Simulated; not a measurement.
# Ti2Co: one candidate structure

Where does Ti2Co go from the start given, fluorite type (Fm-3m, No. 225)?

Method: DFT r2SCAN, scalar-relativistic, plane waves, PAW.

**1. The starting structure**

The structure is cubic, space group Fm-3m (No. 225). The conventional cell has a = 5.324 Å, b = 5.324 Å, c = 5.324 Å, α = 90.00°, β = 90.00°, γ = 90.00°. Around Ti (site symmetry -43m) lie 4 Co at 2.31 Å. Co (site symmetry m-3m) is surrounded by 8 Ti at 2.31 Å.

Structure file:

```cif
data_structure
_symmetry_space_group_name_H-M 'P 1'
_symmetry_Int_Tables_number 1
_cell_length_a 3.7650
_cell_length_b 3.7650
_cell_length_c 3.7650
_cell_angle_alpha 60.000
_cell_angle_beta 60.000
_cell_angle_gamma 60.000
_cell_volume 37.74
loop_
_atom_site_label
_atom_site_type_symbol
_atom_site_fract_x
_atom_site_fract_y
_atom_site_fract_z
_atom_site_occupancy
Ti1 Ti 0.25000 0.25000 0.25000 1
Ti2 Ti 0.75000 0.75000 0.75000 1
Co1 Co 0.00000 0.00000 0.00000 1
```

This is candidate A: fluorite type (Fm-3m, No. 225).

**2. Quick check of gap, pressure and forces (candidate A)**

Input file input.yaml:

```yaml
crystal:
  lattice:
    - [0.0, 2.6622340596, 2.6622340596]
    - [2.6622340596, 0.0, 2.6622340596]
    - [2.6622340596, 2.6622340596, 0.0]
  atoms:
    - { symbol: Ti, position: [0.25, 0.25, 0.25] }
    - { symbol: Ti, position: [0.75, 0.75, 0.75] }
    - { symbol: Co, position: [0.0, 0.0, 0.0], spin: 3.0 }
basis:
  ecutwfc: 500
kpoints:
  mp_grid: { grid: [6, 6, 6] }
hamiltonian:
  xc: r2scan
scf:
  occupations: { method: gaussian, width: 0.1 }
  lower_state_search: "off"
output:
  forces: true
  stress: true
  eigenvalues: true
  populations: true
magnetization:
  spin_polarized: true
```

Started as:

```console
dft run input.yaml --threads 1 --pin off --max-ram 3072MiB --backend cpu --events-out ev --progress --plain --runs-dir out
```

Output (excerpt; [...] marks lines left out):

```text
[...]
this state was not tested for a lower state beside it, because the mixer in use, unlike msr1, does not test its closes by its own steps (another_mixer; see scf.mixing.algorithm and scf.lower_state_search)
SCF converged after 28 iterations
Magnetization: 0.0001 μB (20.5000 up, 20.5000 down)
Absolute magnetization: 0.0001 μB (∫|ρ↑−ρ↓|, with the PAW one-centre terms)
Spin contamination: 0.0000 ħ² per cell (⟨S²⟩ above its minimum at these occupations)
Per-site moments (μB) at R_I (Å): [(3.138199463312141e-5, 0.9510444596539324), (3.138199463312142e-5, 0.9510444596539321), (-3.604271083960325e-6, 0.9510444596539321)]
Free energy (F): -10138.820028 eV
[...]
E sigma→0 (E₀):  -10138.813140 eV
Entropy (-TS):   -0.013775 eV (-4.592 meV/atom)
Fermi energy:    18.169490 eV
[...]
--- Forces (eV/Å), atoms counted from 1 ---
  atom   1  Ti    -0.00000000     0.00000000     0.00000000
  atom   2  Ti     0.00000000     0.00000000     0.00000000
  atom   3  Co    -0.00000000     0.00000000    -0.00000000
[...]
--- Stress (GPa, compression-positive) ---
       51.501754       0.000000      -0.000000
        0.000000      51.501754      -0.000000
       -0.000000      -0.000000      51.501754
  P = ⅓ Tr σ = 51.5018 GPa (515.018 kbar)
--- Band table (eV; the first three rows and the last of 32) ---
[...]
--- Löwdin populations: 3 sites ---
  site symbol       q [e]    m [muB]
     0     Ti     11.9081     0.0000
     1     Ti     11.9081     0.0000
     2     Co     16.8659    -0.0000
  spilling = 0.007755 (of n_electrons = 41.000000)
```

Wall time 15 s (1 thread of Arm Neoverse V2, shared host); peak memory 0.44 GiB.

Site by site:

```
atom  Löwdin electrons
 Ti1             11.91
 Ti2             11.91
 Co3             16.87
```

The Löwdin counts miss 0.32 of the 41 electrons, which the atomic orbitals do not span, so they are no charges.

Read-out: pressure 51.5 GPa, largest force 0.00 eV/Å, gap on this mesh none (metal). Stress or forces are large, so a loose relaxation on a coarse mesh comes first.

(Part 1 of 3 ends here.)
